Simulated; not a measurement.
# Ge2Sb2Te5 (Cm): notebook

Aim: see how the results for Ge2Sb2Te5 move with the level of theory and the settings. Levels: BLYP+D4, PBE. Tasks: relaxation of cell and atoms, single point.

Everything below comes from runs of the program. Logs are shortened: lines on timing, memory, paths and dates and some standing lists are left out, and cuts for length are marked.

## (1) The structure

Symmetry: Cm, No. 8, monoclinic system. The conventional cell has a = 13.678 Å, b = 6.132 Å, c = 9.672 Å, α = 90.00°, β = 134.93°, γ = 90.00°. Te (site symmetry m) is surrounded by 2 Ge at 2.85 to 3.19 Å and 3 Sb at 3.07 to 3.14 Å. Te (site symmetry m) is surrounded by 2 Sb at 2.95 to 3.20 Å and 3 Ge at 3.07 to 3.08 Å. Around Te (site symmetry m) lie 3 Ge at 2.82 to 3.07 Å and 2 Sb at 3.14 to 3.19 Å. Around Te (site symmetry m) lie 2 Ge at 2.95 to 3.00 Å and 2 Sb at 3.02 to 3.06 Å. Te (site symmetry m) has 3 Sb at 2.98 to 3.07 Å and 2 Ge at 3.05 to 3.20 Å as nearest neighbours. Around Sb (site symmetry m) lie 6 Te at 2.95 to 3.19 Å. Sb (site symmetry m) is surrounded by 6 Te at 2.98 to 3.20 Å. Ge (site symmetry m) has 6 Te at 2.82 to 3.19 Å as nearest neighbours.

The cell comes from a database or a generator and needn't be the stable form of this composition.

## (2) Relaxation of cell and atoms, BLYP+D4

The input, input.yaml:

```yaml
crystal:
  lattice:
    - [6.839136, -3.066006, 0.0]
    - [6.839136, 3.066006, 0.0]
    - [-6.830977, 0.0, 6.847609]
  atoms:
    - { symbol: Te, position: [0.594702, 0.594702, 0.386433] }
    - { symbol: Te, position: [0.795288, 0.795288, 0.196112] }
    - { symbol: Te, position: [0.008324, 0.008324, 0.006435] }
    - { symbol: Te, position: [0.206519, 0.206519, 0.809803] }
    - { symbol: Te, position: [0.399959, 0.399959, 0.597118] }
    - { symbol: Sb, position: [0.901708, 0.901708, 0.587873] }
    - { symbol: Sb, position: [0.11187, 0.11187, 0.417352] }
    - { symbol: Ge, position: [0.284287, 0.284287, 0.18783] }
    - { symbol: Ge, position: [0.497343, 0.497343, 0.011044] }
hamiltonian:
  xc: blyp
  pseudopotentials: { kind: paw }
  dispersion: d4
kpoints:
  mp_grid: { grid: [5, 5, 4] }
scf:
  occupations: { method: fermi_dirac, width: 0.05 }
output:
  forces: true
  stress: true
  eigenvalues: true
  write_density: true
  write_potential: true
  elf: true
  volumetric_format: npy
relax:
  f_tol: 0.01
  max_steps: 40
  cell: { stress_tol: 0.05 }
```

Potentials or basis: built-in PAW.

The run is started by

```console
dft run input.yaml --threads 4 --pin off --max-ram 11264MiB --backend cpu --events-out ev --progress --plain --runs-dir out
```

Output:

```text
Warning: RAYON_NUM_THREADS=4 ignored (pool sized by the plan → 4); use --threads N
Engine: dft, aarch64-unknown-linux-gnu
Pseudopotentials: kind: paw
Pseudopotential: Te, paw, valence charge 16, recommended cutoff 420 eV (normal), Te.paw
Pseudopotential: Sb, paw, valence charge 15, recommended cutoff 420 eV (normal), Sb.paw
Pseudopotential: Ge, paw, valence charge 14, recommended cutoff 420 eV (normal), Ge.paw
Functional definition: BLYP
  parameter beta = 0.0042
  parameter a = 0.04918
  parameter b = 0.132
  parameter c = 0.2533
  parameter d = 0.349
  exchange = b88_x(beta = beta)
  correlation = lyp_c(a = a, b = b, c = c, d = d)
Crystal: 9 atoms, lattice volume = 287.173 Å³
Basis set: ecut = 420 eV, 5631 PW (Γ), exchange–correlation on 108×108×144 points (8 copies of the dense FFT grid, shifted against one another)
Bands: 83, of which v1, the nominal top of the filled ones, is band 69 counted from 1 (68 counted from 0)
Symmetry: 2 space group operations
Space group: Cm (ITA 8), of the structure as read, at distance tolerance 6.6e-5 Å
k-points: 33 of 100 (time reversal used)
Non-local potential: Te, projectors of the file, l = 0: 2, l = 1: 2, l = 2: 2, l = 3: 2
Non-local potential: Sb, projectors of the file, l = 0: 2, l = 1: 2, l = 2: 2, l = 3: 2
Non-local potential: Ge, projectors of the file, l = 0: 2, l = 1: 2, l = 2: 3, l = 3: 1
PAW form: soft (Blöchl's): semilocal exchange-correlation on the pseudo side does not see the compensation charge
PAW frozen core: Te, regenerated for the run's functional, and the local potential with it (the file was generated under x = pbe(κ = 0.804, μ = 0.2195149727645171), c = pbe(β = 0.06672455060314922))
PAW frozen core: Sb, regenerated for the run's functional, and the local potential with it (the file was generated under x = pbe(κ = 0.804, μ = 0.2195149727645171), c = pbe(β = 0.06672455060314922))
PAW frozen core: Ge, regenerated for the run's functional, and the local potential with it (the file was generated under x = pbe(κ = 0.804, μ = 0.2195149727645171), c = pbe(β = 0.06672455060314922))
PAW one-centre angular grid: Te, 590 points (default); XC on 64 Gauss nodes
PAW one-centre angular grid: Sb, 590 points (default); XC on 64 Gauss nodes
PAW one-centre angular grid: Ge, 590 points (default); XC on 64 Gauss nodes
Initial density: superposition of atomic densities (neutral atoms: chi_scale 0, normalization atom), corrected by the library's trained network
Initial wavefunctions: pseudopotential atomic-orbital guess
Functional: x = b88, c = lyp
SCF iter   1: F=—  HF=-56606.489039 eV  |F-HF|=—  |Δ(HF+E_count)|=         —  Δρ=6.19e-3  dr2=1.69e-1  ethr=1.77e-3  ⟨swp⟩=6.4  Hψ=10343  notcnv=0  defer=21
preconditioner: auto → Resta (q_TF=auto, 2.415 Å⁻¹)  ε∞=4.4  [insulator: Δε(μ)=0.357 eV  Ē_g=8.238 eV  σ=0.050 eV  W_gap=0.94  n_scr=62 (ndim 8)  ℏωp=15.2 eV  f_vac=0.052  D(μ)=0.20/eV (n_scr^D=0)  ε∞_Penn≈4.4]
SCF iter   2: F=—  HF=-56606.447052 eV  |F-HF|=—  |Δ(HF+E_count)|=   4.20e-2  Δρ=3.23e-3  dr2=3.39e-2  ethr=1.23e-4  ⟨swp⟩=2.1  Hψ=3910  notcnv=0  defer=184
SCF iter   3: F=—  HF=-56606.437132 eV  |F-HF|=—  |Δ(HF+E_count)|=   9.92e-3  Δρ=8.72e-4  dr2=4.13e-3  ethr=2.46e-5  ⟨swp⟩=2.0  Hψ=3215  notcnv=0  defer=184
SCF iter   4: F=—  HF=-56606.436285 eV  |F-HF|=—  |Δ(HF+E_count)|=   8.47e-4  Δρ=2.03e-4  dr2=1.54e-4  ethr=2.99e-6  ⟨swp⟩=2.0  Hψ=3344  notcnv=0  defer=184
SCF iter   5: F=—  HF=-56606.436359 eV  |F-HF|=—  |Δ(HF+E_count)|=   7.39e-5  Δρ=6.55e-5  dr2=1.73e-5  ethr=1.12e-7  ⟨swp⟩=2.0  Hψ=3674  notcnv=0  defer=184
SCF iter   6: F=—  HF=-56606.436447 eV  |F-HF|=—  |Δ(HF+E_count)|=   8.78e-5  Δρ=2.31e-5  dr2=3.00e-6  ethr=1.26e-8  ⟨swp⟩=2.0  Hψ=4835  notcnv=0  defer=184
SCF iter   7: F=—  HF=-56606.436447 eV  |F-HF|=—  |Δ(HF+E_count)|=   6.18e-7  Δρ=8.14e-6  dr2=2.97e-7  ethr=2.18e-9  ⟨swp⟩=2.0  Hψ=4832  notcnv=0  defer=184
[... 241 lines left out ...]
Internal energy: -56606.684510 eV  (E = F + TS)
E sigma→0 (E₀):  -56606.686954 eV
Entropy (-TS):   -0.004887 eV (-0.543 meV/atom)
Fermi energy:    8.618546 eV
--- Per-component energies (eV) ---
  E_band       = -1970.688686
  E_kinetic    = 1541.787184
  E_local      = -14958.803227  (includes V_loc(G=0)·N_el)
  E_nonlocal   = -26.642958
  E_hartree    = 7881.225526
  E_xc         = -1034.502285
  E_vxc        = -819.283808  (∫ρ·V_xc dr)
  E_paw        = -36642.633100  (= ΣΔE_a)
  E_vpaw       = -3470.196638  (= ΣTr[D̂ρ^β])
  E_aug_tail   = -0.000451  (compensation charges beyond the density's cutoff)
  E_ewald      = -13359.452132
  E_disp       = -7.603788  (pairwise vdW)
  E_core_change = -0.059280  (= ΣΔE_core)
  E_smearing   = -0.004887  (= −TS)
  E_closure    = -0.000000  (closes the sum)
  Σ components = -56606.689397   (vs F -56606.689397, Δ=0.00e0)
--- Forces (eV/Å), atoms counted from 1 ---
  atom   1  Te    -0.00015893     0.00000000    -0.00075435
  atom   2  Te    -0.00096097     0.00000000     0.00066267
  atom   3  Te    -0.00107708    -0.00000000     0.00096208
  atom   4  Te    -0.00458149    -0.00000000     0.00330586
  atom   5  Te     0.00128456     0.00000000     0.00244039
  atom   6  Sb    -0.00036751    -0.00000000    -0.00140930
  atom   7  Sb     0.00349267    -0.00000000    -0.00847023
  atom   8  Ge    -0.00172854    -0.00000000     0.00255844
  atom   9  Ge     0.00409773     0.00000000     0.00070381
  max |Σ_I F_I| component: 6.46e-7 eV/Å
--- Stress (GPa, compression-positive) ---
        0.014826      -0.000000      -0.003089
       -0.000000       0.016335      -0.000000
       -0.003089      -0.000000       0.009529
  P = ⅓ Tr σ = 0.0136 GPa (0.136 kbar)
--- Band table (eV; the first three rows and the last of 33) ---
  k-point 0: bands = ["-28.2598", "-28.2520", "-28.1976", "-28.1774", "-28.1693", "-27.9740", "-27.9555", "-27.9234", "-27.9221", "-27.9136", "-27.9099", "-27.8944", "-27.8915", "-27.8626", "-27.8621", "-27.8395", "-27.8356", "-27.8302", "-27.8213", "-27.8199", "-27.7392", "-27.7287", "-27.5879", "-27.5591", "-27.5263", "-20.8880", "-20.8786", "-20.8759", "-20.8699", "-20.8662", "-20.8588", "-20.8517", "-20.8323", "-20.8260", "-20.8220", "-16.1862", "-16.1792", "-16.1700", "-16.1657", "-16.1609", "-16.1308", "-16.1227", "-16.1019", "-16.0975", "-16.0902", "-4.1796", "-2.5229", "-2.2748", "-2.1547", "-2.0725", "-0.5657", "-0.0510", "0.6888", "2.2985", "3.9020", "4.2705", "4.3251", "4.6150", "4.8851", "4.9325", "5.1300", "5.8305", "6.8692", "7.0086", "7.1660", "7.6326", "7.8956", "8.0444", "8.1027", "9.6100", "9.9387", "10.7425", "10.8538", "11.7749", "12.0316", "12.3936", "12.6586", "12.6901", "13.0134", "13.1442", "13.3085", "13.8551", "14.0519"]
[... 3 lines left out ...]
--- Relaxed structure (17 steps of the walk, 14 accepted, 1 SCFs on fresh bases) ---
  F+E_penalty+E_count = -56606.68939739 eV   max|allowed force component| = 8.470e-3 eV/Å   (the final SCF, on the basis selected at the relaxed cell)
  cell:  # Å, volume = 286.3965 Å³
    - [6.890384249943611, -3.0674558330732093, -0.056648024180235984]
    - [6.890384249943611, 3.0674558330732093, -0.056648024180235984]
    - [-6.938882316821285, 0.0, 6.832149428599318]
  atoms:
    - { symbol: Te, position: [0.6046393815593731, 0.6046393815593731, 0.4005420800534038] }
    - { symbol: Te, position: [0.8026754451117507, 0.8026754451117507, 0.1870452834406855] }
    - { symbol: Te, position: [-0.0014594794842580506, -0.0014594794842580506, -0.005816417848099215] }
    - { symbol: Te, position: [0.2119320709062686, 0.2119320709062686, 0.8084353954478213] }
    - { symbol: Te, position: [0.41650908676988635, 0.41650908676988635, 0.601858123123253] }
    - { symbol: Sb, position: [0.8899347785380796, 0.8899347785380796, 0.5745694207935439] }
    - { symbol: Sb, position: [0.11117158382476539, 0.11117158382476539, 0.4273231742342377] }
    - { symbol: Ge, position: [0.27531098289553246, 0.27531098289553246, 0.19652876820215956] }
    - { symbol: Ge, position: [0.48928614987860175, 0.48928614987860175, 0.009514172552993656] }
```

Run time: 9.3 min. Hardware: 4 threads of Arm Neoverse V1, shared host; peak memory 1.3 GiB.

Results:

- Free energy: -56606.6894 eV
- Relaxed volume: 31.82 Å³/atom
- Relaxed cell: a = 7.543 Å, b = 7.543 Å, c = 9.738 Å, α = 131.01°, β = 131.01°, γ = 47.99°
- Space group after relaxing (to 0.05 Å): Cm (No. 8)
- Energy gained by relaxing: 28.1 meV/atom
- Ionic steps: 15
- Pressure after relaxing: 0.0 GPa
- Largest force after relaxing: 0.009 eV/Å
- Band gap on the k mesh: 0.25 eV, indirect (least direct gap 0.31 eV)

Forces in eV/Å, atoms in the order of the input:
```
Te   0.000  0.000 -0.001
Te  -0.001  0.000  0.001
Te  -0.001  0.000  0.001
Te  -0.005  0.000  0.003
Te   0.001  0.000  0.002
Sb   0.000  0.000 -0.001
Sb   0.003  0.000 -0.008
Ge  -0.002  0.000  0.003
Ge   0.004  0.000  0.001
```

Step by step:
```
step  energy change (eV)  largest force (eV/Å)  volume (Å³)
   1              0.0000                0.7257       287.17
   2             -0.0129                0.2399       301.87
   3             -0.1287                0.4151       291.78
   4             -0.1733                0.4947       282.08
   5             -0.2071                0.2391       287.99
   6             -0.2222                0.1107       286.27
   7             -0.2252                0.0751       285.06
   8             -0.2276                0.0991       285.81
   9             -0.2334                0.0845       285.69
  10             -0.2389                0.0779       285.90
  11             -0.2483                0.0985       286.04
  12             -0.2525                0.0352       286.53
  13             -0.2530                0.0209       286.33
  14             -0.2531                0.0092       286.40
  15             -0.2529                0.0092       286.40
```

Final structure:
```
Te Sb Ge
1.0
     6.89038   -3.06746   -0.05665
     6.89038    3.06746   -0.05665
    -6.93888    0.00000    6.83215
Te Sb Ge
5 2 2
Cartesian
  5.5531 0.0000 2.6681
  9.7636 0.0000 1.1870
  0.0202 0.0000 -0.0396
  -2.6891 0.0000 5.4993
  1.5636 0.0000 4.0648
  8.2771 0.0000 3.8247
  -1.4331 0.0000 2.9069
  2.4303 0.0000 1.3115
  6.6767 0.0000 0.0096
```

Caveat: odd divisions of the mesh miss points on the zone boundary, where band edges often lie, so the gap on the mesh can be too wide; the plane-wave basis is chosen anew once the cell has moved, so the energies of steps on either side of that aren't comparable; spin-orbit coupling is left out, which moves the levels of the heavy elements; the PAW data sets come from PBE, with cores solved anew for the run's functional, which leaves a small shift of forces and pressure.

## (3) Single point, PBE

Changes to input.yaml since step 2:

```diff
@@ -16,5 +16,4 @@
 hamiltonian:
-  xc: blyp
+  xc: pbe
   pseudopotentials: { kind: paw }
-  dispersion: d4
 kpoints:
@@ -22,3 +21,3 @@
 scf:
-  occupations: { method: fermi_dirac, width: 0.05 }
+  occupations: { method: gaussian, width: 0.015 }
 output:
@@ -27,9 +26 @@
   eigenvalues: true
-  write_density: true
-  write_potential: true
-  elf: true
-  volumetric_format: npy
-relax:
-  f_tol: 0.01
-  max_steps: 40
-  cell: { stress_tol: 0.05 }
```

Potentials or basis: built-in PAW.

The run is started by

```console
dft run input.yaml --threads 4 --pin off --max-ram 11264MiB --backend cpu --events-out ev --progress --plain --runs-dir out
```

Run time: 22 s. Hardware: 4 threads of Arm Neoverse V1, shared host; peak memory 1.2 GiB.

It converged, with:

- Free energy: -56459.2786 eV
- Pressure: -0.1 GPa
- Largest force: 0.197 eV/Å
- Band gap on the k mesh: 0.26 eV, indirect (least direct gap 0.33 eV)

Forces in eV/Å, atoms in the order of the input:
```
Te   0.019  0.000  0.073
Te  -0.004  0.000 -0.033
Te  -0.008  0.000  0.026
Te   0.051  0.000 -0.051
Te   0.102  0.000 -0.012
Sb   0.048  0.000 -0.129
Sb  -0.034  0.000  0.055
Ge  -0.195  0.000 -0.031
Ge   0.021  0.000  0.101
```

Stress tensor (GPa, compression positive):
```
 0.12  0.00 -0.09
 0.00 -0.36  0.00
-0.09  0.00  0.01
```

Levels at points of the mesh, in eV from the valence-band top:
```tsv
k point	band 66	band 67	band 68	band 69	band 70	band 71	band 72	band 73
(0.00, 0.00, 0.00)	-0.78	-0.48	-0.40	-0.39	1.06	1.36	2.45	2.50
(0.00, 0.00, -0.50)	-0.71	-0.68	-0.60	-0.28	0.71	1.48	1.85	2.58
```

Caveat: odd divisions of the mesh miss points on the zone boundary, where band edges often lie, so the gap on the mesh can be too wide; spin-orbit coupling is left out, which moves the levels of the heavy elements. A k mesh can miss the band edges.

## (4) Relaxation of cell and atoms, PBE, target pressure 10 GPa, at which the enthalpy is minimised

Changes to input.yaml since step 3:

```diff
@@ -19,5 +19,5 @@
 kpoints:
-  mp_grid: { grid: [5, 5, 4] }
+  mp_grid: { grid: [4, 4, 3] }
 scf:
-  occupations: { method: gaussian, width: 0.015 }
+  occupations: { method: fermi_dirac, width: 0.05 }
 output:
@@ -26 +26,5 @@
   eigenvalues: true
+relax:
+  f_tol: 0.01
+  max_steps: 40
+  cell: { stress_tol: 0.05, p_target: 10.0 }
```

The run is started by

```console
dft run input.yaml --threads 4 --pin off --max-ram 11264MiB --backend cpu --events-out ev --progress --plain --runs-dir out
```

Run time: 2 min. Hardware: 4 threads of Arm Neoverse V1, shared host; peak memory 1.1 GiB.

It converged, with:

```yaml
Free_energy: -56458.0196 eV
Relaxed_volume: 26.16 Å³/atom
Relaxed_cell: a = 6.996 Å, b = 6.996 Å, c = 9.005 Å, α = 130.07°, β = 130.07°, γ = 49.13°
Space_group_after_relaxing_to_0.05_Å: Cm (No. 8)
Energy_change_on_relaxing_the_enthalpy_is_what_falls: +141.6 meV/atom
Ionic_steps: 9
Pressure_after_relaxing: 10.0 GPa
Largest_force_after_relaxing: 0.008 eV/Å
Band_gap_on_the_k_mesh: none (metal or under the smearing width)
```

Forces in eV/Å, atoms in the order of the input:
```
Te  -0.002  0.000  0.000
Te   0.000  0.000  0.001
Te   0.002  0.000 -0.003
Te  -0.003  0.000  0.000
Te   0.000  0.000  0.003
Sb  -0.003  0.000 -0.004
Sb   0.001  0.000 -0.002
Ge  -0.001  0.000  0.000
Ge   0.006  0.000  0.005
```

Step by step:
```csv
step,energy change (eV),largest force (eV/Å),volume (Å³)
1,0.0000,0.1584,287.17
2,0.8437,0.7750,247.65
3,1.2117,0.2410,236.77
4,1.2837,0.0937,235.22
5,1.2688,0.0455,235.42
6,1.2650,0.0344,235.47
7,1.2636,0.0406,235.48
8,1.2661,0.0078,235.44
9,1.2744,0.0078,235.44
```

Final structure:
```yaml
crystal:
  lattice:
    - [6.36274, -2.90828, -0.00910]
    - [6.36274, 2.90828, -0.00910]
    - [-6.36426, 0.00000, 6.37069]
  atoms:
    - { symbol: Te, position: [0.59635, 0.59635, 0.41602] }
    - { symbol: Te, position: [0.78672, 0.78672, 0.15919] }
    - { symbol: Te, position: [0.98391, 0.98391, 0.98600] }
    - { symbol: Te, position: [0.21065, 0.21065, 0.81879] }
    - { symbol: Te, position: [0.42942, 0.42942, 0.62308] }
    - { symbol: Sb, position: [0.89271, 0.89271, 0.56914] }
    - { symbol: Sb, position: [0.11800, 0.11800, 0.41634] }
    - { symbol: Ge, position: [0.27854, 0.27854, 0.18905] }
    - { symbol: Ge, position: [0.50371, 0.50371, 0.02239] }
```

Levels at points of the mesh, in eV from the Fermi level:
```tsv
k point	band 66	band 67	band 68	band 69	band 70	band 71	band 72	band 73
(0.00, 0.00, 0.00)	-1.08	-0.68	-0.62	-0.59	0.73	1.45	2.39	2.40
(0.00, -0.50, 0.00)	-1.00	-0.88	-0.60	-0.33	-0.08	0.51	0.55	0.79
(-0.50, -0.50, 0.00)	-2.80	-1.83	-1.76	-1.53	0.94	1.54	2.87	2.90
```

Caveat: the volume moved by over 15 %; the plane-wave basis is chosen anew once the cell has moved, so the energies of steps on either side of that aren't comparable. Spin-orbit coupling is left out, which matters for the levels of Sb, Te.

## (5) Summary

| task | level | cell | k mesh | smearing | target pressure (GPa) | gap on the mesh (eV) | pressure (GPa) | largest force (eV/Å) |
| --- | --- | --- | --- | --- | --- | --- | --- | --- |
| relaxation of cell and atoms | BLYP+D4 | relaxed | 5 × 5 × 4 | fermi-dirac 0.05 eV | - | 0.25 | 0.0 | 0.01 |
| single point | PBE | as given | 5 × 5 × 4 | gaussian 0.015 eV | - | 0.26 | -0.1 | 0.20 |
| relaxation of cell and atoms | PBE | relaxed to 10 GPa | 4 × 4 × 3 | fermi-dirac 0.05 eV | 10 | none | 10.0 | 0.01 |

Alike in all rows: potentials or basis built-in PAW; no spin polarisation; cutoff (eV) 420.

Caveats: odd divisions of the mesh miss points on the zone boundary, where band edges often lie, so the gap on the mesh can be too wide (some runs); the plane-wave basis is chosen anew once the cell has moved, so the energies of steps on either side of that aren't comparable (some runs); spin-orbit coupling is left out, which moves the levels of the heavy elements (some runs); the PAW data sets come from PBE, with cores solved anew for the run's functional, which leaves a small shift of forces and pressure (some runs); the volume moved by over 15 % (some runs).

Absolute energies hang on the potentials; compare differences alone.
